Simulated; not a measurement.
# N on W (Tungsten) (100)

Aim: for W (Tungsten), cut and relax a (100) slab, then find where and how strongly N adsorbs.

Method: DFT LDA, scalar-relativistic, plane waves, PAW.

2 further runs of the same task are left out: 2 set aside as unsound or not needed.

### Step 1. Starting point

Symmetry: Im-3m, No. 229, cubic system. Conventional cell: a = 3.136 Å, b = 3.136 Å, c = 3.136 Å, α = 90.00°, β = 90.00°, γ = 90.00°. Around W (site symmetry m-3m) lie 8 W at 2.72 Å.

As a file:

```
CELL_PARAMETERS angstrom
-1.56794 1.56794 1.56794
1.56794 -1.56794 1.56794
1.56794 1.56794 -1.56794
ATOMIC_POSITIONS crystal
W 0.00000 0.00000 0.00000
```

This cell was relaxed beforehand with the same method: volume 15.42 Å³/atom, gap on the mesh none (metal).

### Step 2. Cutting the slab

Miller indices refer to the conventional cell of the relaxed bulk, Im-3m (No. 229): a = 3.136 Å, b = 3.136 Å, c = 3.136 Å, α = 90.00°, β = 90.00°, γ = 90.00°.

A (100) slab, 6.3 Å thick as cut, with 17 Å of vacuum; its outer planes are W (top) and W (bottom).

The slab as cut. Its planes from the bottom up:

```csv
plane,atoms per cell,height over the lowest (Å)
1,W2,0.00
2,W2,1.57
3,W2,3.14
4,W2,4.70
5,W2,6.27
```

### Step 3. Relaxing the clean slab

input.yaml

```yaml
crystal:
  lattice:
    - [4.4348068864, 0.0, 0.0]
    - [0.0, 4.4348068864, 0.0]
    - [0.0, 0.0, 23.2717640452]
  atoms:
    - { symbol: W, position: [0.0, 0.5, 0.3652494922] }
    - { symbol: W, position: [0.5, 0.0, 0.3652494922] }
    - { symbol: W, position: [0.0, 0.0, 0.4326247461] }
    - { symbol: W, position: [0.5, 0.5, 0.4326247461] }
    - { symbol: W, position: [0.0, 0.5, 0.5] }
    - { symbol: W, position: [0.5, 0.0, 0.5] }
    - { symbol: W, position: [0.0, 0.0, 0.5673752539] }
    - { symbol: W, position: [0.5, 0.5, 0.5673752539] }
    - { symbol: W, position: [0.0, 0.5, 0.6347505078] }
    - { symbol: W, position: [0.5, 0.0, 0.6347505078] }
basis:
  ecutwfc: 420
kpoints:
  mp_grid: { grid: [7, 7, 1] }
hamiltonian:
  xc: lda
scf:
  occupations: { method: gaussian, width: 0.1 }
output:
  forces: true
  eigenvalues: true
  write_density: true
  write_potential: true
  elf: true
  volumetric_format: npy
relax:
  adjacent_minimum: "off"
  f_tol: 0.03
  max_steps: 70
  constraints: [{ sites: [0, 1, 2, 3] }]
efield:
  axis: 3
  dipole_correction: true
```

Launch:

```console
$ dft run input.yaml --threads 2 --pin off --max-ram 5120MiB --backend cpu --events-out ev --progress --plain --runs-dir out
```

Log:

```text
Warning: RAYON_NUM_THREADS=2 ignored (pool sized by the plan → 2); use --threads N
Engine: dft, x86_64-unknown-linux-gnu
Pseudopotentials: kind: paw
Pseudopotential: W, paw, valence charge 14, recommended cutoff 420 eV (normal), W.paw
Functional definition: SPW92
  exchange = slater_x
  correlation = pw_c
Crystal: 10 atoms, lattice volume = 457.698 Å³
Basis set: ecut = 420 eV, 9037 PW (Γ)
Bands: 84, of which v1, the nominal top of the filled ones, is band 70 counted from 1 (69 counted from 0)
Symmetry: 16 space group operations
k-points: 10 of 49
Non-local potential: W, projectors of the file, l = 0: 3, l = 1: 2, l = 2: 2, l = 3: 1
PAW form: soft (Blöchl's): semilocal exchange-correlation on the pseudo side does not see the compensation charge
PAW frozen core: W, regenerated for the run's functional, and the local potential with it (the file was generated under x = pbe(κ = 0.804, μ = 0.2195149727645171), c = pbe(β = 0.06672455060314922))
PAW one-centre angular grid: W, 590 points (default); XC on 64 Gauss nodes
Initial density: superposition of atomic densities (neutral atoms: chi_scale 0, normalization atom), corrected by the library's trained network
Initial wavefunctions: pseudopotential atomic-orbital guess
Functional: x = slater, c = lda
SCF iter   1: F=—  HF=-101286.886555 eV  |F-HF|=—  |Δ(HF+E_count)|=         —  Δρ=7.31e-3  dr2=6.83e-1  ethr=1.77e-3  p=0.000 e·Å  D=5.81e-14 V/Å  ΔV_dip=-0.00 eV  dr2_dipole=1.37e-6  V_vac-E_F(+/−)=4.74/4.74 eV  ⟨swp⟩=9.5  Hψ=4012  notcnv=0
efield: sawtooth ramp at fractional position 0.9500 (placed from the atoms, in the widest stretch of the axis that holds none; the zero of the levels goes with the place), width 0.1000; the density the first Hamiltonian is built on has a dipole p = 0.000 e·Å; the dipole correction subtracts the counter field D = 5.81e-14 V/Å, which shifts the + side's vacuum level by -0.00 eV against the − side's; the planar-averaged density in the ramp window peaks in size at 3.5e-5 e/Å³
preconditioner: auto → LDOS  [metal: Δε(μ)=0.006 eV  Ē_g=4.255 eV  σ=0.100 eV  W_gap=0.04  n_scr=96 (ndim 8)  ℏωp=13.4 eV  f_vac=0.563  D(μ)=15.65/eV (n_scr^D=122)  β→1.0]
SCF iter   2: F=—  HF=-101286.804265 eV  |F-HF|=—  |Δ(HF+E_count)|=   8.23e-2  Δρ=3.92e-3  dr2=1.41e-1  ethr=4.88e-4  p=-0.000 e·Å  D=-1.31e-5 V/Å  ΔV_dip=0.00 eV  dr2_dipole=1.48e-6  V_vac-E_F(+/−)=4.61/4.61 eV  ⟨swp⟩=3.0  Hψ=1364  notcnv=0  defer=55
SCF iter   3: F=—  HF=-101286.792822 eV  |F-HF|=—  |Δ(HF+E_count)|=   1.14e-2  Δρ=1.44e-3  dr2=2.51e-2  ethr=1.00e-4  p=-0.000 e·Å  D=-2.83e-6 V/Å  ΔV_dip=0.00 eV  dr2_dipole=1.66e-7  V_vac-E_F(+/−)=4.58/4.58 eV  ⟨swp⟩=2.1  Hψ=1159  notcnv=0  defer=55
SCF iter   4: F=—  HF=-101286.791195 eV  |F-HF|=—  |Δ(HF+E_count)|=   1.63e-3  Δρ=4.12e-4  dr2=1.94e-3  ethr=1.79e-5  p=0.000 e·Å  D=3.13e-7 V/Å  ΔV_dip=-0.00 eV  dr2_dipole=6.35e-9  V_vac-E_F(+/−)=4.54/4.54 eV  ⟨swp⟩=2.3  Hψ=1086  notcnv=0  defer=55
SCF iter   5: F=—  HF=-101286.790710 eV  |F-HF|=—  |Δ(HF+E_count)|=   4.86e-4  Δρ=1.76e-4  dr2=2.84e-4  ethr=1.39e-6  p=0.000 e·Å  D=1.87e-7 V/Å  ΔV_dip=-0.00 eV  dr2_dipole=5.12e-9  V_vac-E_F(+/−)=4.52/4.52 eV  ⟨swp⟩=2.8  Hψ=1153  notcnv=0  defer=54
SCF iter   6: F=—  HF=-101286.790739 eV  |F-HF|=—  |Δ(HF+E_count)|=   2.91e-5  Δρ=4.85e-5  dr2=3.32e-5  ethr=2.03e-7  p=0.000 e·Å  D=2.86e-8 V/Å  ΔV_dip=-0.00 eV  dr2_dipole=5.20e-10  V_vac-E_F(+/−)=4.51/4.51 eV  ⟨swp⟩=2.4  Hψ=1181  notcnv=0  defer=54
SCF iter   7: F=-101286.790741 eV  HF=-101286.790741 eV  |F-HF|=1.95e-7  |Δ(HF+E_count)|=   1.96e-6  Δρ=1.18e-5  dr2=1.12e-6  ethr=1.61e-8  p=0.000 e·Å  D=3.25e-8 V/Å  ΔV_dip=-0.00 eV  dr2_dipole=1.01e-10  V_vac-E_F(+/−)=4.51/4.51 eV  ⟨swp⟩=32.2  Hψ=10028  notcnv=0
SCF 1 converged in 7 iterations: F = -101286.790741 eV  dr2 = 1.12e-6
relax step   1: F+E_penalty+E_count = -101286.79074079 eV  Δ(F+E_penalty+E_count) = +0.000e0 eV  max|allowed force component| = 1.826e0 eV/Å  Δτ_max = 0.0000 Å  (7 SCF iters, dr2 threshold 2.25e-5 eV, accepted)
[... 11 lines left out ...]
relax step   2: F+E_penalty+E_count = -101286.93503618 eV  Δ(F+E_penalty+E_count) = -1.443e-1 eV  max|allowed force component| = 1.668e0 eV/Å  Δτ_max = 0.1939 Å  (6 SCF iters, dr2 threshold 1.00e-4 eV, accepted)
[... 9 lines left out ...]
relax step   3: F+E_penalty+E_count = -101287.13634593 eV  Δ(F+E_penalty+E_count) = -2.013e-1 eV  max|allowed force component| = 3.263e-1 eV/Å  Δτ_max = 0.1337 Å  (6 SCF iters, dr2 threshold 1.00e-4 eV, accepted)
[... 15 lines left out ...]
relax step   4: F+E_penalty+E_count = -101287.15677663 eV  Δ(F+E_penalty+E_count) = -2.043e-2 eV  max|allowed force component| = 1.122e-1 eV/Å  Δτ_max = 0.0702 Å  (8 SCF iters, dr2 threshold 6.65e-6 eV, accepted)
[... 10 lines left out ...]
relax step   5: F+E_penalty+E_count = -101287.15877726 eV  Δ(F+E_penalty+E_count) = -2.001e-3 eV  max|allowed force component| = 6.163e-3 eV/Å  Δτ_max = 0.0170 Å  (7 SCF iters, accepted)
WARN: The output density's exchange-correlation potential varies sharply where the density is thin. Do not read a vacuum level from v_tot or v_xc, or from such a field of the output density. On a cell that repeats whose density bears no net charge and no dipole along the vacuum's axis use v_es (v_loc + v_h of the components); under efield.dipole_correction with no amplitude use v_es + v_field, which holds any external_charges[].barrier, or the levels of the report's work_function block, which leave it out; under a non-zero efield.amplitude the vacuum is tilted and has no level; on a cell that repeats and bears such a dipole with no correction it is tilted too, and efield.dipole_correction with no amplitude gives each side of its ramp a level where efield: is served; in a cell that repeats whose density bears a net charge (total_charge, or a fill off its count) it is curved and has none; of a slab under crystal.periodic whose density bears no net charge use v_es, which has a level on each side, short of where the two are joined; of another it falls or rises all the way out and has none; of a slab beside external_charges read slab_vacuum_level instead, which it has where they leave it neutral. The grid or the basis barely resolves most such structure, and the values can differ between equally converged runs; as a rule a tighter scf.convergence.dr2_threshold does not remove it. Where the density itself ripples (under the LDA too) a higher basis.ecutwfc lessens it. The files hold the spikes' plane waves up to the density's cutoff. Files: v_tot_of_output_density and the like, and their columns of v_z.tsv (output.write_potential); v_xc_of_output_density and the like, and their columns of v_comp_z.tsv (output.write_potential_components). Measured: with its Gaussian average of σ = 0.25 Å subtracted twice, the exchange-correlation potential is over 0.1 eV at 120 of the grid points where the equally averaged density (valence and model cores) is under 1e-3 e/Å³, and 0.167 eV at the most among them, at an averaged density of 8.3e-6 e/Å³. The input density's (outcome.potential() and, of a run that writes arrays, v_tot and v_xc) is over 0.1 eV, so measured, at 104 points of its own thin density, 0.167 eV at the most. See output.write_potential in the manual, Limitations
SCF converged after 7 iterations
Free energy (F): -101287.158777 eV
Harris-Foulkes:  -101287.158777 eV  (|F-HF|=2.04e-9)
Internal energy: -101287.086950 eV  (E = F + TS)
E sigma→0 (E₀):  -101287.122864 eV
Entropy (-TS):   -0.071827 eV (-7.183 meV/atom)
Fermi energy:    4.844704 eV
Dipole field:    D = 0.004830 V/Å  (p = 0.012218 e·Å, saw-weighted, corrected)
Work function:   Φ+ = 4.4190 eV   Φ− = 4.5314 eV
Levels:          The Fermi level and band energies are counted from a zero that moves with the ramp; work functions are not
--- Per-component energies (eV) ---
  E_band       = -3262.979994
  E_kinetic    = 4496.423430
  E_local      = -163653.218311  (includes V_loc(G=0)·N_el)
  E_nonlocal   = 76.052363
  E_hartree    = 79748.457803
  E_xc         = -2639.546108
  E_vxc        = -2375.552331  (∫ρ·V_xc dr)
  E_paw        = -83098.581445  (= ΣΔE_a)
  E_vpaw       = -1303.660730  (= ΣTr[D̂ρ^β])
  E_aug_tail   = -0.000633  (compensation charges beyond the density's cutoff)
  E_efield     = 0.000030  (sawtooth field / dipole correction)
  E_vefield    = 0.025399  (∫n·V_field dr)
  E_ewald      = 63780.494392
  E_core_change = 2.831529  (= ΣΔE_core)
  E_smearing   = -0.071827  (= −TS)
  E_closure    = -0.000000  (closes the sum)
  Σ components = -101287.158777   (vs F -101287.158777, Δ=0.00e0)
--- Forces (eV/Å), atoms counted from 1 ---
  atom   1  W      0.00000000    -0.00000000     1.49637225
  atom   2  W     -0.00000000    -0.00000000     1.49637225
  atom   3  W      0.00000000     0.00000000    -1.49284099
  atom   4  W      0.00000000    -0.00000000    -1.49284099
  atom   5  W     -0.00000000     0.00000000    -0.00062640
  atom   6  W     -0.00000000     0.00000000    -0.00062640
  atom   7  W     -0.00000000    -0.00000000     0.00329509
  atom   8  W      0.00000000    -0.00000000     0.00329509
  atom   9  W      0.00000000    -0.00000000    -0.00616288
  atom  10  W      0.00000000    -0.00000000    -0.00616288
  max |Σ_I F_I| component: 7.41e-5 eV/Å
--- Band table (eV; the first three rows and the last of 10) ---
  k-point 0: bands = ["-69.1964", "-69.1420", "-69.0821", "-69.0446", "-68.9423", "-68.8915", "-68.8712", "-68.8298", "-68.8143", "-68.7324", "-34.0434", "-34.0434", "-33.7228", "-33.7228", "-33.6820", "-33.6335", "-33.6335", "-33.5421", "-33.5006", "-33.4262", "-33.3761", "-33.3761", "-33.3681", "-33.3681", "-33.3277", "-33.1702", "-33.1521", "-33.1521", "-33.1457", "-33.0421", "-33.0087", "-32.8746", "-32.8746", "-32.7887", "-32.7887", "-32.7306", "-32.6073", "-32.6073", "-32.5702", "-32.5702", "-4.1167", "-2.1873", "-0.8991", "-0.8770", "-0.6940", "-0.6130", "0.0523", "0.2791", "0.7125", "0.8055", "1.2542", "1.2542", "1.4201", "1.8042", "1.8042", "2.3014", "2.3443", "2.6033", "2.6033", "3.6431", "3.6431", "3.7952", "3.9143", "3.9143", "4.1369", "4.1369", "4.4716", "4.6080", "4.7714", "4.7951", "4.9178", "4.9178", "6.5581", "6.5581", "6.5947", "6.6212", "6.6393", "6.6876", "6.6876", "6.8051", "7.3661", "7.3723", "7.3723", "7.5056"]
[... 3 lines left out ...]
--- Relaxed structure (5 steps of the walk, 5 accepted, 0 SCFs on fresh bases) ---
  F+E_penalty+E_count = -101287.15877726 eV   max|allowed force component| = 6.163e-3 eV/Å
  atoms:
    - { symbol: W, position: [0.0, 0.5, 0.3652494922000001] }
    - { symbol: W, position: [0.5, 0.0, 0.3652494922000001] }
    - { symbol: W, position: [0.0, 0.0, 0.43262474610000007] }
    - { symbol: W, position: [0.5, 0.5, 0.43262474610000007] }
    - { symbol: W, position: [-1.8728150059115855e-34, 0.5, 0.4985228769984831] }
    - { symbol: W, position: [0.5, 1.0008703383041987e-35, 0.4985228769984831] }
    - { symbol: W, position: [2.008526238224019e-34, 2.709983670238911e-35, 0.568161670212271] }
    - { symbol: W, position: [0.5, 0.5, 0.568161670212271] }
    - { symbol: W, position: [-8.414096403370891e-35, 0.5, 0.6273905871361146] }
    - { symbol: W, position: [0.5, 3.528492040123277e-35, 0.6273905871361146] }
```

Run time: 35 s. Hardware: 2 threads of AMD EPYC 9R45 (Zen 5), shared host; peak memory 0.91 GiB.

Step by step:

```csv
step,energy from step 1 (eV/cell),largest force component (eV/Å)
1,0.0000,1.8257
2,-0.1443,1.6678
3,-0.3456,0.3263
4,-0.3660,0.1122
5,-0.3680,0.0062
```

Step 1 is the start.

The cell repeats along c, and a dipole correction in the vacuum removes the field between the copies.

Atoms 1, 2, 3, 4, counted from 1, stay fixed.

Read from this run: work function 4.42 eV (top face), 4.53 eV (bottom face); dipole along +c 0.012 e·Å per cell.

Plane-averaged electrostatic potential energy of an electron across the slab, counted from the Fermi level:

z (Å), V (eV) and a bar:
```
     2.62       4.53 ##############################
     2.91       4.53 ##############################
     3.20       4.53 ##############################
     3.78       4.53 ##############################
     4.07       4.53 ##############################
     4.36       4.53 ##############################
     4.65       4.52 ##############################
     5.24       4.50 ##############################
     5.53       4.47 ##############################
     5.82       4.42 ##############################
     6.11       4.32 ##############################
     6.69       3.73 #############################
     6.98       3.01 ############################
     7.27       1.65 ##########################
     7.56      -1.05 ######################
     8.15     -11.82 ######
     8.44     -14.85 #
     8.73     -14.19 ##
     9.02     -11.03 #######
     9.60     -11.69 ######
     9.89     -14.87 #
    10.18     -15.44 
    10.47     -13.04 ####
    11.05     -11.53 ######
    11.34     -14.54 ##
    11.64     -15.61 
    11.93     -13.55 ###
    12.51      -9.18 ##########
    12.80     -12.35 #####
    13.09     -15.33 
    13.38     -15.57 
    13.96     -13.00 ####
    14.25     -14.31 ##
    14.54     -15.42 
    14.84     -13.51 ###
    15.42      -2.87 ###################
    15.71       0.79 ########################
    16.00       2.52 ###########################
    16.29       3.42 ############################
    16.87       4.15 #############################
    17.16       4.28 ##############################
    17.45       4.35 ##############################
    17.74       4.38 ##############################
    18.33       4.41 ##############################
    18.62       4.41 ##############################
    18.91       4.42 ##############################
    19.20       4.42 ##############################
    19.78       4.42 ##############################
    20.07       4.42 ##############################
    20.36       4.42 ##############################
```

Density in a lattice plane of the grid's cell (edges 4.43 and 23.27 Å, at 0.000 of the third edge), which holds W.

Ten even steps from ' ' (0.00 e/Å³) to '@' (5.27 e/Å³):
```
            
            
            
            
            
            
    ::%%::  
==....++....
@@::      ::
    ==##==  
@@::      ::
--....--....
    --@@--  
            
            
            
            
            
            
            
```
Columns run along the first of these edges and rows up along the second, over one cell in 6 and 20 even steps from the bottom left corner. Atoms in the plane (fractional): W at (0.50, 0.37), W at (0.00, 0.43), W at (0.50, 0.50), W at (0.00, 0.57), W at (0.50, 0.63).

ELF in the same plane.

Ten even steps from '0' (0.00) to '9' (0.70):
```
000000
000000
000000
000000
000000
221112
546964
745854
775357
458085
774247
744544
548684
232123
110001
000000
000000
000000
000000
000000
```
Columns run along the first of these edges and rows up along the second, over one cell in 6 and 20 even steps from the bottom left corner. Atoms in the plane (fractional): W at (0.50, 0.37), W at (0.00, 0.43), W at (0.50, 0.50), W at (0.00, 0.57), W at (0.50, 0.63).

Both are smooth fields of the valence electrons: close to the nuclei they are not physical.

Maxima of ELF outside the ion cores: 0.50 between the atoms, 1.7 Å from W; 0.47 on the W–W line, 1.7 Å from W.

(Part 1 of 4 ends here.)
